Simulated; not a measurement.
**TiO2: Nb on a Ti site**

Aim: put Nb on a Ti site into a supercell of TiO2, relax it, and see where its spin, its levels and any extra charge sit.

Method: DFT PBE, scalar-relativistic, plane waves, PAW.

## 1. Starting point

It takes space group Pbcn (No. 60, orthorhombic). Conventional cell: a = 4.515 Å, b = 5.497 Å, c = 4.939 Å, α = 90.00°, β = 90.00°, γ = 90.00°. Ti (site symmetry 2) is surrounded by 6 O at 1.89 to 2.05 Å. Around O (site symmetry 1) lie 3 Ti at 1.89 to 2.05 Å.

Coordinates:

```cif
data_structure
_symmetry_space_group_name_H-M 'Pbcn'
_symmetry_Int_Tables_number 60
_cell_length_a 4.5150
_cell_length_b 5.4970
_cell_length_c 4.9390
_cell_angle_alpha 90.000
_cell_angle_beta 90.000
_cell_angle_gamma 90.000
_cell_volume 122.58
loop_
_atom_site_label
_atom_site_type_symbol
_atom_site_symmetry_multiplicity
_atom_site_Wyckoff_symbol
_atom_site_fract_x
_atom_site_fract_y
_atom_site_fract_z
_atom_site_occupancy
Ti1 Ti 4 c 0.00000 0.17100 0.75000 1
O1 O 8 d 0.28600 0.37600 0.91200 1
```

The runs take a perfect supercell of 48 atoms; the defect goes to fractional position (0.210, 0.125, 0.086).

## 2. The perfect supercell

Input file input.yaml:

```yaml
crystal:
  lattice:
    - [-4.515, 5.497, 4.939]
    - [4.515, -5.497, 4.939]
    - [4.515, 5.497, -4.939]
  atoms:
    - { symbol: Ti, position: [0.2105, 0.125, 0.0855] }
    - { symbol: Ti, position: [0.7105, 0.625, 0.0855] }
    - { symbol: Ti, position: [0.7105, 0.125, 0.5855] }
    - { symbol: Ti, position: [0.2105, 0.625, 0.5855] }
    - { symbol: Ti, position: [0.0395, 0.125, 0.4145] }
    - { symbol: Ti, position: [0.5395, 0.625, 0.4145] }
    - { symbol: Ti, position: [0.5395, 0.125, 0.9145] }
    - { symbol: Ti, position: [0.0395, 0.625, 0.9145] }
    - { symbol: Ti, position: [0.7895, 0.375, 0.4145] }
    - { symbol: Ti, position: [0.2895, 0.875, 0.4145] }
    - { symbol: Ti, position: [0.2895, 0.375, 0.9145] }
    - { symbol: Ti, position: [0.7895, 0.875, 0.9145] }
    - { symbol: Ti, position: [0.9605, 0.375, 0.0855] }
    - { symbol: Ti, position: [0.4605, 0.875, 0.0855] }
    - { symbol: Ti, position: [0.4605, 0.375, 0.5855] }
    - { symbol: Ti, position: [0.9605, 0.875, 0.5855] }
    - { symbol: O, position: [0.394, 0.349, 0.331] }
    - { symbol: O, position: [0.894, 0.849, 0.331] }
    - { symbol: O, position: [0.894, 0.349, 0.831] }
    - { symbol: O, position: [0.394, 0.849, 0.831] }
    - { symbol: O, position: [0.018, 0.063, 0.169] }
    - { symbol: O, position: [0.518, 0.563, 0.169] }
    - { symbol: O, position: [0.518, 0.063, 0.669] }
    - { symbol: O, position: [0.018, 0.563, 0.669] }
    - { symbol: O, position: [0.856, 0.187, 0.455] }
    - { symbol: O, position: [0.356, 0.687, 0.455] }
    - { symbol: O, position: [0.356, 0.187, 0.955] }
    - { symbol: O, position: [0.856, 0.687, 0.955] }
    - { symbol: O, position: [0.732, 0.401, 0.045] }
    - { symbol: O, position: [0.232, 0.901, 0.045] }
    - { symbol: O, position: [0.232, 0.401, 0.545] }
    - { symbol: O, position: [0.732, 0.901, 0.545] }
    - { symbol: O, position: [0.606, 0.151, 0.169] }
    - { symbol: O, position: [0.106, 0.651, 0.169] }
    - { symbol: O, position: [0.106, 0.151, 0.669] }
    - { symbol: O, position: [0.606, 0.651, 0.669] }
    - { symbol: O, position: [0.982, 0.437, 0.331] }
    - { symbol: O, position: [0.482, 0.937, 0.331] }
    - { symbol: O, position: [0.482, 0.437, 0.831] }
    - { symbol: O, position: [0.982, 0.937, 0.831] }
    - { symbol: O, position: [0.144, 0.313, 0.045] }
    - { symbol: O, position: [0.644, 0.813, 0.045] }
    - { symbol: O, position: [0.644, 0.313, 0.545] }
    - { symbol: O, position: [0.144, 0.813, 0.545] }
    - { symbol: O, position: [0.268, 0.099, 0.455] }
    - { symbol: O, position: [0.768, 0.599, 0.455] }
    - { symbol: O, position: [0.768, 0.099, 0.955] }
    - { symbol: O, position: [0.268, 0.599, 0.955] }
basis:
  ecutwfc: 420
  fft_grid_basis: typed
kpoints:
  mp_grid: { grid: [2, 2, 2] }
hamiltonian:
  xc: pbe
  pseudopotentials: { kind: paw }
scf:
  occupations: { method: gaussian, width: 0.05 }
output:
  forces: true
  stress: false
  eigenvalues: true
  bader: false
  write_density: true
  volumetric_format: npy
```

Run with:

```sh
> dft run input.yaml --threads 4 --pin off --max-ram 10240MiB --backend cpu --events-out ev --progress --plain --runs-dir out
```

The log of the run, shortened:

```text
Warning: RAYON_NUM_THREADS=4 ignored (pool sized by the plan → 4); use --threads N
[...]
Pseudopotentials: kind: paw
Pseudopotential: Ti, paw, valence charge 12, recommended cutoff 420 eV (normal), Ti.paw
Pseudopotential: O, paw, valence charge 6, recommended cutoff 420 eV (normal), O.paw
Functional definition: PBE
[...]
Crystal: 48 atoms, lattice volume = 490.323 Å³
Basis set: ecut = 420 eV, 9621 PW (Γ), exchange–correlation on 120×120×120 points (8 copies of the dense FFT grid, shifted against one another)
Bands: 240, of which v1, the nominal top of the filled ones, is band 192 counted from 1 (191 counted from 0)
Symmetry: 32 space group operations
Space group: Pbcn (ITA 60), of the structure as read, at distance tolerance 7.9e-5 Å
[...]
SCF iter   7: F=-58217.639517 eV  HF=-58217.639517 eV  |F-HF|=2.30e-8  |Δ(HF+E_count)|=   2.63e-7  Δρ=2.68e-6  dr2=3.97e-8  ethr=2.60e-11  ⟨swp⟩=7.8  Hψ=4026  notcnv=0
[...]
SCF converged after 7 iterations
Free energy (F): -58217.639517 eV
[...]
E sigma→0 (E₀):  -58217.639517 eV
Fermi energy:    10.479556 eV
[...]
--- Forces (eV/Å), atoms counted from 1 ---
  atom   1  Ti     0.00000000     0.09253025    -0.00000000
  atom   2  Ti    -0.00000000     0.09253025     0.00000000
  atom   3  Ti    -0.00000000     0.09253025     0.00000000
  atom   4  Ti     0.00000000     0.09253025    -0.00000000
  atom   5  Ti    -0.00000000    -0.09253025    -0.00000000
  atom   6  Ti    -0.00000000    -0.09253025     0.00000000
  atom   7  Ti    -0.00000000    -0.09253025     0.00000000
  atom   8  Ti    -0.00000000    -0.09253025    -0.00000000
[...]
--- Band table (eV; the first three rows and the last of 5) ---
[...]
```

Run time: 17 s. Hardware: 4 threads of Arm Neoverse N1, shared host; peak memory 2.6 GiB.

## 3. Relaxing the defect cell

Atoms within 3.2 Å of the site are nudged at random by about 0.03 Å and given small starting moments, so that symmetry and spin can break.

Changes to input.yaml since step 2:

```diff
@@ -6,3 +6,3 @@
   atoms:
-    - { symbol: Ti, position: [0.2105, 0.125, 0.0855] }
+    - { symbol: Nb, position: [0.2107704238, 0.1293422396, 0.0879965629], spin: 0.5 }
     - { symbol: Ti, position: [0.7105, 0.625, 0.0855] }
@@ -16,4 +16,4 @@
     - { symbol: Ti, position: [0.2895, 0.875, 0.4145] }
-    - { symbol: Ti, position: [0.2895, 0.375, 0.9145] }
-    - { symbol: Ti, position: [0.7895, 0.875, 0.9145] }
+    - { symbol: Ti, position: [0.2908316438, 0.3720315483, 0.9135017899] }
+    - { symbol: Ti, position: [0.7891291576, 0.8682894103, 0.9092142479] }
     - { symbol: Ti, position: [0.9605, 0.375, 0.0855] }
@@ -22,3 +22,3 @@
     - { symbol: Ti, position: [0.9605, 0.875, 0.5855] }
-    - { symbol: O, position: [0.394, 0.349, 0.331] }
+    - { symbol: O, position: [0.3979704543, 0.3517442075, 0.3314836363], spin: 0.5 }
     - { symbol: O, position: [0.894, 0.849, 0.331] }
@@ -26,3 +26,3 @@
     - { symbol: O, position: [0.394, 0.849, 0.831] }
-    - { symbol: O, position: [0.018, 0.063, 0.169] }
+    - { symbol: O, position: [0.0236186463, 0.0660659984, 0.1734226968], spin: 0.5 }
     - { symbol: O, position: [0.518, 0.563, 0.169] }
@@ -32,6 +32,6 @@
     - { symbol: O, position: [0.356, 0.687, 0.455] }
-    - { symbol: O, position: [0.356, 0.187, 0.955] }
+    - { symbol: O, position: [0.3593076113, 0.1907592226, 0.9519236932], spin: 0.5 }
     - { symbol: O, position: [0.856, 0.687, 0.955] }
     - { symbol: O, position: [0.732, 0.401, 0.045] }
-    - { symbol: O, position: [0.232, 0.901, 0.045] }
+    - { symbol: O, position: [0.2376694619, 0.9106894363, 0.0506536449], spin: 0.5 }
     - { symbol: O, position: [0.232, 0.401, 0.545] }
@@ -45,4 +45,4 @@
     - { symbol: O, position: [0.482, 0.437, 0.831] }
-    - { symbol: O, position: [0.982, 0.937, 0.831] }
-    - { symbol: O, position: [0.144, 0.313, 0.045] }
+    - { symbol: O, position: [0.9825964062, 0.9304502354, 0.827781431] }
+    - { symbol: O, position: [0.1407919253, 0.3084119175, 0.0439364255] }
     - { symbol: O, position: [0.644, 0.813, 0.045] }
@@ -54,2 +54,4 @@
     - { symbol: O, position: [0.268, 0.599, 0.955] }
+magnetization:
+  spin_polarized: true
 basis:
@@ -67,5 +69,10 @@
   stress: false
-  eigenvalues: true
+  eigenvalues: false
   bader: false
-  write_density: true
+  write_density: false
   volumetric_format: npy
+  populations: true
+relax:
+  adjacent_minimum: "off"
+  max_steps: 30
+  f_tol: 0.05
```

Run with:

```sh
> dft run input.yaml --threads 4 --pin off --max-ram 10240MiB --backend cpu --events-out ev --progress --plain --runs-dir out
```

The log of the run:

```text
settings of this run that can trade accuracy for cost: output.eigenvalues: false. Do not mix this run's numbers with those of runs without the same settings; the input reference describes each key
Warning: RAYON_NUM_THREADS=4 ignored (pool sized by the plan → 4); use --threads N
Engine: dft, aarch64-unknown-linux-gnu
[... 1 set-up line as earlier in the session ...]
Pseudopotential: Nb, paw, valence charge 13, recommended cutoff 420 eV (normal), Nb.paw
[... 3 set-up lines as earlier in the session ...]
  parameter kappa = 0.804
  parameter beta = 0.06672455060314922
  exchange = pbe_x(kappa = kappa, mu = beta*pi^2/3)
  correlation = pbe_c(beta = beta)
Crystal: 48 atoms, lattice volume = 490.323 Å³
Basis set: ecut = 420 eV, 9621 PW (Γ), exchange–correlation on 120×120×120 points (8 copies of the dense FFT grid, shifted against one another)
Bands: 242, of which v1, the nominal top of the filled ones, is band 193 counted from 1 (192 counted from 0)
Symmetry: 1 space group operations
Space group: P1 (ITA 1), of the structure as read, at distance tolerance 7.9e-5 Å
Magnetic group: BNS 1.1 (UNI 1), of the structure as read, at distance tolerance 7.9e-5 Å
k-points: 8
Non-local potential: Nb, projectors of the file, l = 0: 3, l = 1: 2, l = 2: 2, l = 3: 1
Non-local potential: Ti, projectors of the file, l = 0: 3, l = 1: 2, l = 2: 3, l = 3: 1
Non-local potential: O, projectors of the file, l = 0: 2, l = 1: 2, l = 2: 1
PAW form: soft (Blöchl's): semilocal exchange-correlation on the pseudo side does not see the compensation charge
PAW one-centre angular grid: Nb, 590 points (default); XC on 64 Gauss nodes
PAW one-centre angular grid: Ti, 590 points (default); XC on 64 Gauss nodes
PAW one-centre angular grid: O, 110 points (default); XC on 64 Gauss nodes
Initial density: superposition of atomic densities (chi_scale 0.1, normalization cell, long waves kept (reshape's long-wave potential 0.04 eV rms))
Starting moments: Σ|m| = 2.5 μB on 5 of 48 sites
Initial wavefunctions: pseudopotential atomic-orbital guess
Functional: x = pbe(κ = 0.804, μ = 0.2195149727645171), c = pbe(β = 0.06672455060314922)
SCF iter   1: F=—  HF=-60259.469243 eV  |F-HF|=—  |Δ(HF+E_count)|=         —  Δρ=3.61e-2 (↑3.61e-2 ↓3.46e-2)  dr2=2.81e1  dr2_m=5.16e-1  M=0.304 μB ∫|m|=0.833 μB  β_m=0.30  ethr=3.10e-3  ⟨swp⟩=4.8  Hψ=14638  notcnv=0  defer=7
Mixer restart at iter 1: flushing history
preconditioner: auto → Kerker (q_TF=auto, 2.621 Å⁻¹)  [metal: Δε(μ)=0.016 eV  Ē_g=9.831 eV  σ=0.050 eV  W_gap=0.18  n_scr=154 (ndim 8)  ℏωp=26.9 eV  f_vac=0.000  D(μ)=28.52/eV (n_scr^D=292)]
spin=Collinear: Kerker preconditioning applied to the charge; magnetization (m = ρ↑ − ρ↓) channel mixes plain (no charge-response kernel on spin).
SCF iter   2: F=—  HF=-60261.599068 eV  |F-HF|=—  |Δ(HF+E_count)|=    2.13e0  Δρ=2.41e-2 (↑2.35e-2 ↓2.41e-2)  dr2=1.14e1  dr2_m=3.52e-1  M=0.203 μB ∫|m|=0.585 μB  β_m=0.51  ethr=3.10e-3  ⟨swp⟩=2.0  Hψ=4722  notcnv=0  defer=492
SCF iter   3: F=—  HF=-60267.260052 eV  |F-HF|=—  |Δ(HF+E_count)|=    5.66e0  Δρ=1.23e-2 (↑1.09e-2 ↓1.23e-2)  dr2=2.68e0  dr2_m=5.38e-2  M=0.135 μB ∫|m|=0.241 μB  β_m=0.59  ethr=2.97e-3  ⟨swp⟩=2.1  Hψ=5972  notcnv=0  defer=492
SCF iter   4: F=—  HF=-60268.181350 eV  |F-HF|=—  |Δ(HF+E_count)|=   9.21e-1  Δρ=5.30e-3 (↑5.30e-3 ↓5.02e-3)  dr2=5.03e-1  dr2_m=8.43e-4  M=0.104 μB ∫|m|=0.148 μB  β_m=0.62  ethr=6.96e-4  ⟨swp⟩=2.4  Hψ=6530  notcnv=0  defer=493
SCF iter   5: F=—  HF=-60268.205020 eV  |F-HF|=—  |Δ(HF+E_count)|=   2.37e-2  Δρ=2.90e-3 (↑2.90e-3 ↓2.83e-3)  dr2=1.98e-1  dr2_m=8.21e-4  M=0.085 μB ∫|m|=0.123 μB  β_m=0.67  ethr=1.31e-4  ⟨swp⟩=2.1  Hψ=5125  notcnv=0  defer=498
SCF iter   6: F=—  HF=-60268.292805 eV  |F-HF|=—  |Δ(HF+E_count)|=         —  Δρ=1.63e-3 (↑1.63e-3 ↓1.58e-3)  dr2=7.64e-2  dr2_m=2.01e-4  M=0.104 μB ∫|m|=0.131 μB  β_m=0.67  ethr=5.15e-5  ⟨swp⟩=2.0  Hψ=5710  notcnv=0  defer=498
[... 126 lines left out ...]
    - { symbol: O, position: [0.8991636948214846, 0.341804733649038, 0.8241292709816843] }
    - { symbol: O, position: [0.40030093062445565, 0.8442042350779044, 0.8264513645716164] }
    - { symbol: O, position: [0.017837123231486472, 0.0764476263973576, 0.17555509052584792] }
    - { symbol: O, position: [0.5187935657928587, 0.5738399417396305, 0.17399479822703692] }
    - { symbol: O, position: [0.5183634018646076, 0.07408205145180224, 0.6734180186206284] }
    - { symbol: O, position: [0.01895054043844182, 0.5747625036822642, 0.6743963730314356] }
    - { symbol: O, position: [0.8497469611183213, 0.17607697402037953, 0.444009052125631] }
    - { symbol: O, position: [0.35003918587377847, 0.6753489594588022, 0.4438192683425261] }
    - { symbol: O, position: [0.3494765391092949, 0.17365443382302645, 0.9410364801033714] }
    - { symbol: O, position: [0.850581994189732, 0.6763043000822082, 0.9445924566073004] }
    - { symbol: O, position: [0.7321398819322977, 0.4052634962662626, 0.05644304791438848] }
    - { symbol: O, position: [0.23045774838471805, 0.9013796818716965, 0.054981944796787474] }
    - { symbol: O, position: [0.2326296644827153, 0.4058644660889726, 0.5556958567636402] }
    - { symbol: O, position: [0.732759222189397, 0.908310804971587, 0.5570219569226155] }
    - { symbol: O, position: [0.5977577211518192, 0.15495124191188875, 0.1747849181349092] }
    - { symbol: O, position: [0.09980479417947116, 0.6546560012494484, 0.17313822466081055] }
    - { symbol: O, position: [0.10125494649345876, 0.15642776408017536, 0.6745363831241484] }
    - { symbol: O, position: [0.5989653668488357, 0.6560134320342322, 0.6741947451017262] }
    - { symbol: O, position: [0.9814296652395224, 0.42557831960648373, 0.32596878769343574] }
    - { symbol: O, position: [0.48083294203340426, 0.9244629039348822, 0.3244728957131248] }
    - { symbol: O, position: [0.4834274111940143, 0.42602539825880736, 0.8272192568012189] }
    - { symbol: O, position: [0.9799593494008079, 0.9250633663749096, 0.8248424793627278] }
    - { symbol: O, position: [0.15022557225832311, 0.3251171634772201, 0.054648013853563104] }
    - { symbol: O, position: [0.6517072461851618, 0.8241930460276239, 0.05719986627472747] }
    - { symbol: O, position: [0.6504065343455485, 0.3256198962866009, 0.5560575623001902] }
    - { symbol: O, position: [0.15083071959022137, 0.8245677986572704, 0.5555905680057375] }
    - { symbol: O, position: [0.27028561936203316, 0.0951502874114488, 0.44243929387280306] }
    - { symbol: O, position: [0.7689200927106118, 0.5954968458160593, 0.4448944252650382] }
    - { symbol: O, position: [0.7686230018984973, 0.09376063264172237, 0.9445380094598115] }
    - { symbol: O, position: [0.26865376294899423, 0.5941521426121024, 0.9426964689117343] }
--- Löwdin populations: 48 sites ---
  site symbol       q [e]    m [muB]
     0     Nb     11.4817     0.0001
     1     Ti     10.6516     0.0001
     2     Ti     10.6536     0.0001
     3     Ti     10.6528     0.0001
     4     Ti     10.6531     0.0001
     5     Ti     10.6555     0.0001
     6     Ti     10.6530     0.0001
     7     Ti     10.6554     0.0001
     8     Ti     10.6517     0.0001
     9     Ti     10.6519     0.0001
    10     Ti     10.6543     0.0001
    11     Ti     10.6545     0.0001
    12     Ti     10.6532     0.0001
    13     Ti     10.6538     0.0000
    14     Ti     10.6538     0.0000
    15     Ti     10.6531     0.0001
    16      O      6.6145    -0.0000
    17      O      6.6394    -0.0000
    18      O      6.6332    -0.0000
    19      O      6.6440    -0.0000
    20      O      6.6344    -0.0000
    21      O      6.6462    -0.0000
    22      O      6.6372    -0.0000
    23      O      6.6421    -0.0000
    24      O      6.6372    -0.0000
    25      O      6.6422    -0.0000
    26      O      6.6346    -0.0000
    27      O      6.6463    -0.0000
    28      O      6.6395    -0.0000
    29      O      6.6145    -0.0000
    30      O      6.6439    -0.0000
    31      O      6.6331    -0.0000
    32      O      6.6509    -0.0000
    33      O      6.6398    -0.0000
    34      O      6.6414    -0.0000
    35      O      6.6358    -0.0000
    36      O      6.6375    -0.0000
    37      O      6.6435    -0.0000
    38      O      6.6326    -0.0000
    39      O      6.6417    -0.0000
    40      O      6.6416    -0.0000
    41      O      6.6325    -0.0000
    42      O      6.6434    -0.0000
    43      O      6.6375    -0.0000
    44      O      6.6510    -0.0000
    45      O      6.6397    -0.0000
    46      O      6.6414    -0.0000
    47      O      6.6358    -0.0000
  spilling = 0.003348 (of n_electrons = 385.000000)
settings of this run that can trade accuracy for cost: output.eigenvalues: false. Do not mix this run's numbers with those of runs without the same settings; the input reference describes each key
```

It took 15 min on 4 threads of Arm Neoverse N1, shared host; peak memory 3.4 GiB.

```tsv
step	energy from step 1 (eV)	largest force component (eV/Å)
1	0.000	1.108
2	-0.934	0.550
3	-1.047	0.278
4	-1.095	0.303
5	-1.101	0.012
6	-1.101	0.011
```

[end of part 1 of 3]
